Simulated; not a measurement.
# BAs: under pressure, part 3 of 4

Aim: for BAs, find the equilibrium cell, relax to small forces and stress and put it under pressure.

DFT LDA, scalar-relativistic, plane waves, PAW. The steps go on from the part before.

## (6) Relaxing at 4 GPa

What is minimised here is the enthalpy; the energy can go up as the cell is squeezed.

Input file input.yaml:

```yaml
crystal:
  lattice:
    - [0.0, 2.3660397162, 2.3660397162]
    - [2.3660397162, 0.0, 2.3660397162]
    - [2.3660397162, 2.3660397162, 0.0]
  atoms:
    - { symbol: B, position: [0.0, 0.0, 0.0] }
    - { symbol: As, position: [0.75, 0.75, 0.75] }
basis:
  ecutwfc: 420
kpoints:
  mp_grid: { grid: [10, 10, 10] }
hamiltonian:
  xc: lda
scf:
  occupations: { method: fixed }
output:
  forces: true
  stress: true
  eigenvalues: true
relax:
  adjacent_minimum: "off"
  f_tol: 0.001
  max_steps: 60
  cell: { stress_tol: 0.02, p_target: 4.0 }
```

Command:

```console
$ dft run input.yaml --threads 1 --pin off --max-ram 3072MiB --backend cpu --events-out ev --progress --plain --runs-dir out
```

What it wrote:

```text
Warning: RAYON_NUM_THREADS=1 ignored (pool sized by the plan → 1); use --threads N
Engine: dft, x86_64-unknown-linux-gnu
Pseudopotentials: kind: paw
Pseudopotential: B, paw, valence charge 3, recommended cutoff 420 eV (normal), B.paw
Pseudopotential: As, paw, valence charge 15, recommended cutoff 420 eV (normal), As.paw
Functional definition: SPW92
  exchange = slater_x
  correlation = pw_c
Crystal: 2 atoms, lattice volume = 26.491 Å³
Basis set: ecut = 420 eV, 531 PW (Γ)
Bands: 13, of which v1, the nominal top of the filled ones, is band 9 counted from 1 (8 counted from 0)
Symmetry: 24 space group operations
Space group: F-43m (ITA 216), of the structure as read, at distance tolerance 3.0e-5 Å
k-points: 47 of 1000 (time reversal used)
Non-local potential: B, projectors of the file, l = 0: 2, l = 1: 2, l = 2: 1
Non-local potential: As, projectors of the file, l = 0: 2, l = 1: 2, l = 2: 3, l = 3: 1
PAW form: soft (Blöchl's): semilocal exchange-correlation on the pseudo side does not see the compensation charge
PAW frozen core: B, regenerated for the run's functional, and the local potential with it (the file was generated under x = pbe(κ = 0.804, μ = 0.2195149727645171), c = pbe(β = 0.06672455060314922))
PAW frozen core: As, regenerated for the run's functional, and the local potential with it (the file was generated under x = pbe(κ = 0.804, μ = 0.2195149727645171), c = pbe(β = 0.06672455060314922))
PAW one-centre angular grid: B, 110 points (default); XC on 64 Gauss nodes
PAW one-centre angular grid: As, 590 points (default); XC on 64 Gauss nodes
Initial density: superposition of atomic densities (neutral atoms: chi_scale 0, normalization atom), corrected by the library's trained network
Initial wavefunctions: pseudopotential atomic-orbital guess
Functional: x = slater, c = lda
SCF iter   1: F=—  HF=-4923.533508 eV  |F-HF|=—  |Δ(HF+E_count)|=         —  Δρ=7.26e-3  dr2=1.38e-2  ethr=1.77e-3  ⟨swp⟩=4.3  Hψ=3054  notcnv=0  defer=68
preconditioner: auto → none  [insulator: Δε(μ)=1.099 eV  Ē_g=12.577 eV  n_scr=8 (ndim 8)  ℏωp=20.4 eV  f_vac=0.000  ε∞_Penn≈3.6]
SCF iter   2: F=—  HF=-4923.529078 eV  |F-HF|=—  |Δ(HF+E_count)|=   4.43e-3  Δρ=2.18e-3  dr2=6.86e-4  ethr=7.65e-5  ⟨swp⟩=2.0  Hψ=1120  notcnv=0  defer=87
SCF iter   3: F=—  HF=-4923.528754 eV  |F-HF|=—  |Δ(HF+E_count)|=   3.24e-4  Δρ=1.06e-3  dr2=1.24e-4  ethr=3.81e-6  ⟨swp⟩=2.0  Hψ=1135  notcnv=0  defer=87
SCF iter   4: F=—  HF=-4923.528730 eV  |F-HF|=—  |Δ(HF+E_count)|=   2.39e-5  Δρ=4.01e-4  dr2=1.63e-5  ethr=6.88e-7  ⟨swp⟩=1.0  Hψ=611  notcnv=0  defer=24
SCF iter   5: F=—  HF=-4923.528726 eV  |F-HF|=—  |Δ(HF+E_count)|=   4.06e-6  Δρ=7.39e-5  dr2=5.69e-7  ethr=9.06e-8  ⟨swp⟩=2.3  Hψ=972  notcnv=0
SCF iter   6: F=-4923.528726 eV  HF=-4923.528726 eV  |F-HF|=2.15e-10  |Δ(HF+E_count)|=   4.76e-8  Δρ=6.96e-6  dr2=4.37e-9  ethr=5.56e-10  ⟨swp⟩=5.6  Hψ=2672  notcnv=0
SCF 1 converged in 6 iterations: F = -4923.528726 eV  dr2 = 4.37e-9
relax step   1: F+E_penalty+E_count = -4923.52872579 eV  Δ(F+E_penalty+E_count) = +0.000e0 eV  max|allowed force component| = 2.750e-16 eV/Å  Δτ_max = 0.0000 Å  P = +0.009 GPa  Ω = 26.491 Å³  (6 SCF iters, dr2 threshold 1.00e-7 eV, accepted)
Crystal: 2 atoms, lattice volume = 25.984 Å³
Initial density: handed on by an earlier stage of this run
Initial wavefunctions: those handed on with the density
iter 1 solved again at ethr=2.07e-5 eV; its pass at ethr=3.10e-3 eV (dr2=3.72e-3 eV) is discarded
SCF iter   1: F=—  HF=-4923.525765 eV  |F-HF|=—  |Δ(HF+E_count)|=         —  Δρ=3.15e-3  dr2=3.69e-3  ethr=2.07e-5  ⟨swp⟩=1.1  Hψ=3222  notcnv=0  defer=82
preconditioner: auto → none  [insulator: Δε(μ)=1.113 eV  Ē_g=12.725 eV  n_scr=8 (ndim 8)  ℏωp=20.6 eV  f_vac=0.000  ε∞_Penn≈3.6]
SCF iter   2: F=—  HF=-4923.524519 eV  |F-HF|=—  |Δ(HF+E_count)|=   1.25e-3  Δρ=7.21e-4  dr2=1.58e-4  ethr=2.05e-5  ⟨swp⟩=2.3  Hψ=879  notcnv=0  defer=87
SCF iter   3: F=—  HF=-4923.524466 eV  |F-HF|=—  |Δ(HF+E_count)|=   5.27e-5  Δρ=2.54e-4  dr2=1.72e-5  ethr=8.76e-7  ⟨swp⟩=2.0  Hψ=867  notcnv=0  defer=82
SCF iter   4: F=—  HF=-4923.524463 eV  |F-HF|=—  |Δ(HF+E_count)|=   3.75e-6  Δρ=9.65e-5  dr2=2.77e-6  ethr=9.56e-8  ⟨swp⟩=2.2  Hψ=1035  notcnv=0  defer=66
SCF iter   5: F=-4923.524462 eV  HF=-4923.524462 eV  |F-HF|=2.06e-8  |Δ(HF+E_count)|=   8.62e-7  Δρ=2.30e-5  dr2=1.20e-7  ethr=1.11e-9  ⟨swp⟩=4.6  Hψ=3327  notcnv=0
SCF 2 converged in 5 iterations: F = -4923.524462 eV  dr2 = 1.20e-7
relax step   2: F+E_penalty+E_count = -4923.52446178 eV  Δ(F+E_penalty+E_count) = +4.264e-3 eV  max|allowed force component| = 1.156e-16 eV/Å  Δτ_max = 0.0000 Å  P = +2.977 GPa  Ω = 25.984 Å³  energy of the carried Pulay correction = +3.817e-4 eV  (5 SCF iters, dr2 threshold 2.00e-7 eV, accepted)
Crystal: 2 atoms, lattice volume = 25.814 Å³
iter 1 solved again at ethr=2.55e-6 eV; its pass at ethr=3.10e-3 eV (dr2=4.58e-4 eV) is discarded
SCF iter   1: F=—  HF=-4923.521025 eV  |F-HF|=—  |Δ(HF+E_count)|=         —  Δρ=1.10e-3  dr2=4.50e-4  ethr=2.55e-6  ⟨swp⟩=2.4  Hψ=3367  notcnv=0  defer=37
preconditioner: auto → none  [insulator: Δε(μ)=1.090 eV  Ē_g=12.778 eV  n_scr=8 (ndim 8)  ℏωp=20.7 eV  f_vac=0.000  ε∞_Penn≈3.6]
SCF iter   2: F=—  HF=-4923.520873 eV  |F-HF|=—  |Δ(HF+E_count)|=   1.52e-4  Δρ=2.55e-4  dr2=1.93e-5  ethr=2.50e-6  ⟨swp⟩=2.0  Hψ=863  notcnv=0  defer=87
SCF iter   3: F=—  HF=-4923.520867 eV  |F-HF|=—  |Δ(HF+E_count)|=   5.87e-6  Δρ=9.20e-5  dr2=2.14e-6  ethr=1.07e-7  ⟨swp⟩=2.9  Hψ=1024  notcnv=0
SCF iter   4: F=—  HF=-4923.520867 eV  |F-HF|=—  |Δ(HF+E_count)|=   3.93e-7  Δρ=3.83e-5  dr2=4.36e-7  ethr=1.19e-8  ⟨swp⟩=2.8  Hψ=1053  notcnv=0
SCF iter   5: F=-4923.520867 eV  HF=-4923.520867 eV  |F-HF|=6.39e-9  |Δ(HF+E_count)|=   1.36e-7  Δρ=1.00e-5  dr2=2.46e-8  ethr=1.11e-9  ⟨swp⟩=6.0  Hψ=2993  notcnv=0
SCF 3 converged in 5 iterations: F = -4923.520867 eV  dr2 = 2.46e-8
relax step   3: F+E_penalty+E_count = -4923.52086683 eV  Δ(F+E_penalty+E_count) = +3.595e-3 eV  max|allowed force component| = 6.939e-17 eV/Å  Δτ_max = 0.0000 Å  P = +4.040 GPa  Ω = 25.814 Å³  energy of the carried Pulay correction = +5.117e-4 eV  (5 SCF iters, dr2 threshold 2.00e-7 eV, accepted)
Crystal: 2 atoms, lattice volume = 25.821 Å³
iter 1 solved again at ethr=2.88e-9 eV; its pass at ethr=3.10e-3 eV (dr2=5.18e-7 eV) is discarded
SCF iter   1: F=—  HF=-4923.521024 eV  |F-HF|=—  |Δ(HF+E_count)|=         —  Δρ=3.74e-5  dr2=5.06e-7  ethr=2.88e-9  ⟨swp⟩=2.4  Hψ=3297  notcnv=0
preconditioner: auto → none  [insulator: Δε(μ)=1.081 eV  Ē_g=12.776 eV  n_scr=8 (ndim 8)  ℏωp=20.7 eV  f_vac=0.000  ε∞_Penn≈3.6]
SCF iter   2: F=—  HF=-4923.521023 eV  |F-HF|=—  |Δ(HF+E_count)|=   1.72e-7  Δρ=7.68e-6  dr2=1.75e-8  ethr=2.81e-9  ⟨swp⟩=2.0  Hψ=763  notcnv=0
SCF iter   3: F=-4923.521023 eV  HF=-4923.521023 eV  |F-HF|=7.41e-10  |Δ(HF+E_count)|=   7.12e-9  Δρ=2.26e-6  dr2=1.16e-9  ethr=2.27e-11  ⟨swp⟩=5.0  Hψ=2854  notcnv=0
SCF 4 converged in 3 iterations: F = -4923.521023 eV  dr2 = 1.16e-9
relax step   4: F+E_penalty+E_count = -4923.52102334 eV  Δ(F+E_penalty+E_count) = -1.565e-4 eV  max|allowed force component| = 5.638e-17 eV/Å  Δτ_max = 0.0000 Å  P = +4.000 GPa  Ω = 25.821 Å³  energy of the carried Pulay correction = +5.067e-4 eV  (3 SCF iters, dr2 threshold 4.09e-9 eV, accepted)
Initial wavefunctions: pseudopotential atomic-orbital guess (no wavefunctions were taken with the density)
iter 1 solved again at ethr=1.04e-7 eV; its pass at ethr=3.10e-3 eV (dr2=1.88e-5 eV) is discarded
SCF iter   1: F=—  HF=-4923.520534 eV  |F-HF|=—  |Δ(HF+E_count)|=         —  Δρ=4.71e-5  dr2=7.58e-8  ethr=1.04e-7  ⟨swp⟩=2.1  Hψ=4550  notcnv=0  defer=86
preconditioner: auto → none  [insulator: Δε(μ)=1.082 eV  Ē_g=12.776 eV  n_scr=8 (ndim 8)  ℏωp=20.7 eV  f_vac=0.000  ε∞_Penn≈3.6]
SCF iter   2: F=—  HF=-4923.520533 eV  |F-HF|=—  |Δ(HF+E_count)|=   1.09e-6  Δρ=2.51e-5  dr2=3.18e-8  ethr=4.21e-10  ⟨swp⟩=2.0  Hψ=1022  notcnv=0  defer=8
SCF iter   3: F=—  HF=-4923.520533 eV  |F-HF|=—  |Δ(HF+E_count)|=   2.65e-8  Δρ=8.52e-6  dr2=4.13e-9  ethr=1.77e-10  ⟨swp⟩=2.1  Hψ=766  notcnv=0  defer=8
SCF iter   4: F=—  HF=-4923.520533 eV  |F-HF|=—  |Δ(HF+E_count)|=   2.46e-9  Δρ=1.80e-6  dr2=1.84e-10  ethr=2.29e-11  ⟨swp⟩=2.0  Hψ=1007  notcnv=0  defer=8
SCF iter   5: F=—  HF=-4923.520533 eV  |F-HF|=—  |Δ(HF+E_count)|=  1.55e-10  Δρ=2.47e-7  dr2=4.89e-12  ethr=1.02e-12  ⟨swp⟩=2.0  Hψ=830  notcnv=0  defer=8
SCF iter   6: F=-4923.520533 eV  HF=-4923.520533 eV  |F-HF|=9.09e-13  |Δ(HF+E_count)|=  9.09e-13  Δρ=2.62e-8  dr2=5.21e-14  ethr=1.00e-12  ⟨swp⟩=6.4  Hψ=2889  notcnv=0
SCF 5 converged in 6 iterations: F = -4923.520533 eV  dr2 = 5.21e-14
relax step   5: F+E_penalty+E_count = -4923.52053311 eV  Δ(F+E_penalty+E_count) = +4.902e-4 eV  max|allowed force component| = 6.823e-17 eV/Å  Δτ_max = 0.0000 Å  P = +3.980 GPa  Ω = 25.821 Å³  stress off target by 1.98e-2 GPa  SCF on the basis re-selected at this cell (its energy is not comparable with the rows above)  (6 SCF iters)
basis re-selected at this cell: Δ(F+E_penalty+E_count) = +4.902e-4 eV, ΔP = -0.020 GPa vs the last step (what re-selecting the basis moved, of the pressure what is left beyond the Pulay correction that the steps carried, after the strain that the cell walked since its last selection, with what the two solves' SCF thresholds leave and, on support functions, any second-order correction that the steps lacked; it is no measure of the basis error at this ecutwfc). This SCF's stress stands 1.98e-2 GPa from its target on what of the cell is left free (relax.cell.stress_tol is 2.00e-2 GPa) and its largest allowed force component is 6.82e-17 eV/Å (relax.f_tol is 1.00e-3 eV/Å): within both
SCF converged after 6 iterations
Free energy (F): -4923.520533 eV
Harris-Foulkes:  -4923.520533 eV  (|F-HF|=9.09e-13)
Internal energy: -4923.520533 eV  (E = F + TS)
E sigma→0 (E₀):  -4923.520533 eV
Fermi energy:    11.719155 eV
--- Per-component energies (eV) ---
  E_band       = -203.016797
  E_kinetic    = 155.055236
  E_local      = -1655.407930  (includes V_loc(G=0)·N_el)
  E_nonlocal   = -651.834479
  E_hartree    = 923.535830
  E_xc         = -111.983452
  E_vxc        = -119.080067  (∫ρ·V_xc dr)
  E_paw        = -1827.902742  (= ΣΔE_a)
  E_vpaw       = 221.178781  (= ΣTr[D̂ρ^β])
  E_aug_tail   = 0.000004  (compensation charges beyond the density's cutoff)
  E_ewald      = -1757.104064
  E_core_change = 2.121064  (= ΣΔE_core)
  E_smearing   = -0.000000  (= −TS)
  E_closure    = 0.000000  (closes the sum)
  Σ components = -4923.520533   (vs F -4923.520533, Δ=0.00e0)
--- Forces (eV/Å), atoms counted from 1 ---
  atom   1  B     -0.00000000    -0.00000000     0.00000000
  atom   2  As     0.00000000     0.00000000     0.00000000
  max |Σ_I F_I| component: 1.23e-16 eV/Å
--- Stress (GPa, compression-positive) ---
        3.980201      -0.000000      -0.000000
       -0.000000       3.980201       0.000000
       -0.000000       0.000000       3.980201
  P = ⅓ Tr σ = 3.9802 GPa (39.802 kbar)
--- Band table (eV; the first three rows and the last of 47) ---
  k-point 0: bands = ["-24.2596", "-24.2596", "-24.2596", "-24.2317", "-24.2317", "-4.1721", "11.7192", "11.7192", "11.7192", "15.0433", "15.0433", "15.0433", "17.0643"]
  k-point 1: bands = ["-24.2592", "-24.2586", "-24.2586", "-24.2316", "-24.2316", "-4.0002", "10.2947", "11.3993", "11.3993", "15.2785", "15.4628", "15.4628", "17.8293"]
  k-point 2: bands = ["-24.2582", "-24.2564", "-24.2564", "-24.2313", "-24.2313", "-3.4926", "7.8489", "10.7956", "10.7956", "15.1586", "16.2073", "16.2073", "19.2837"]
  k-point 46: bands = ["-24.2574", "-24.2484", "-24.2402", "-24.2358", "-24.2274", "0.3948", "3.4776", "6.0337", "6.2946", "16.2485", "16.6553", "19.8322", "19.8557"]
--- Relaxed structure (4 steps of the walk, 4 accepted, 1 SCFs on fresh bases) ---
  F+E_penalty+E_count = -4923.52053311 eV   max|allowed force component| = 6.823e-17 eV/Å   (the final SCF, on the basis selected at the relaxed cell)
  cell:  # Å, volume = 25.8206 Å³
    - [-1.5031347497041992e-33, 2.3459131789318888, 2.3459131789318888]
    - [2.3459131789318888, 3.235561240888699e-33, 2.3459131789318888]
    - [2.3459131789318888, 2.3459131789318888, 5.4010943548693255e-33]
  atoms:
    - { symbol: B, position: [1.3261234992158716e-33, -1.2108084123275349e-33, -1.0514022628054225e-33] }
    - { symbol: As, position: [0.75, 0.75, 0.75] }
```

Run time: 8.7 s. Hardware: 1 thread of Intel Xeon Platinum 8488C (Sapphire Rapids), shared host; peak memory 0.36 GiB.

Relaxation path:

```
step  E - E(step 1) (eV/cell)  largest force component (eV/Å)  pressure (GPa)  volume (Å³)
   1                   0.0000                          0.0000            0.01        26.49
   2                   0.0043                          0.0000            2.98        25.98
   3                   0.0079                          0.0000            4.04        25.81
   4                   0.0077                          0.0000            4.00        25.82
   5                   0.0082                          0.0000            3.98        25.82
```

Step 1 is the start. Step 5 repeats the geometry before it on a plane-wave basis chosen anew for that cell, so its energy need not be comparable with the rows above.

Lengths and angles in the start's conventional setting:

«Before» is this run's own start.

|  | before | after | change |
| --- | --- | --- | --- |
| a (Å) | 4.732 | 4.692 | -0.9 % |
| b (Å) | 4.732 | 4.692 | -0.9 % |
| c (Å) | 4.732 | 4.692 | -0.9 % |
| volume (Å³/atom) | 13.25 | 12.91 | -2.5 % |
| shortest distance (Å) | 2.049 | 2.032 | -0.9 % |
| space group (0.01 Å) | F-43m | F-43m | same |

The run keeps the 24 symmetry operations of the start, so it could not have lowered the symmetry.

## (7) Changed: mp_grid.grid [3, 3, 3], accuracy high

Input file input.yaml:

```yaml
crystal:
  lattice:
    - [0.0, 2.3459131789, 2.3459131789]
    - [2.3459131789, 0.0, 2.3459131789]
    - [2.3459131789, 2.3459131789, 0.0]
  atoms:
    - { symbol: B, position: [0.0, 0.0, 0.0] }
    - { symbol: As, position: [0.75, 0.75, 0.75] }
basis:
  ecutwfc: 420
kpoints:
  mp_grid: { grid: [3, 3, 3] }
hamiltonian:
  xc: lda
scf:
  occupations: { method: fixed }
output:
  forces: true
  eigenvalues: true
  stress: true
accuracy: high
```

Command:

```console
$ dft run input.yaml --threads 1 --pin off --max-ram 3072MiB --backend cpu --events-out ev --progress --plain --runs-dir out
```

What it wrote, cut to the lines that bear on the results:

```text
Warning: RAYON_NUM_THREADS=1 ignored (pool sized by the plan → 1); use --threads N
[...]
[... 4 set-up lines as earlier in the session ...]
[...]
Crystal: 2 atoms, lattice volume = 25.821 Å³
Basis set: ecut = 420 eV, 531 PW (Γ)
[...]
--- Forces (eV/Å), atoms counted from 1 ---
  atom   1  B     -0.00000000     0.00000000    -0.00000000
  atom   2  As    -0.00000000     0.00000000    -0.00000000
[...]
--- Stress (GPa, compression-positive) ---
        6.518477       0.000000      -0.000000
       -0.000000       6.518477       0.000000
        0.000000       0.000000       6.518477
  P = ⅓ Tr σ = 6.5185 GPa (65.185 kbar)
--- Band table (eV) ---
  k-point 0: bands = ["-24.1468", "-24.1468", "-24.1468", "-24.1203", "-24.1203", "-4.1077", "11.8287", "11.8287", "11.8287", "15.1004", "15.1004", "15.1004", "17.1685"]
[...]
```

It took 0.48 s on 1 thread of Intel Xeon Platinum 8488C (Sapphire Rapids), shared host; peak memory 0.31 GiB.

| run | ending | energy change | pressure (GPa) | gap (eV) | force (eV/Å) | cycles | time |
| --- | --- | --- | --- | --- | --- | --- | --- |
| step 6 | converged | 0 | 4.0 | 1.08 | 0.00 | 25 | 8.7 s |
| variant | converged | +331.5 meV/atom | 6.5 | 1.13 | 0.00 | 8 | 0.48 s |

Changing the k-point mesh and accuracy level moves the energy by +331.5 meV/atom, and the pressure goes from 4.0 to 6.5 GPa and the gap on the mesh goes from 1.08 to 1.13 eV. A gap read on a mesh depends on which points the mesh holds, and a coarse mesh shifts the density too. The variant is not converged in its settings.

[end of part 3 of 4]
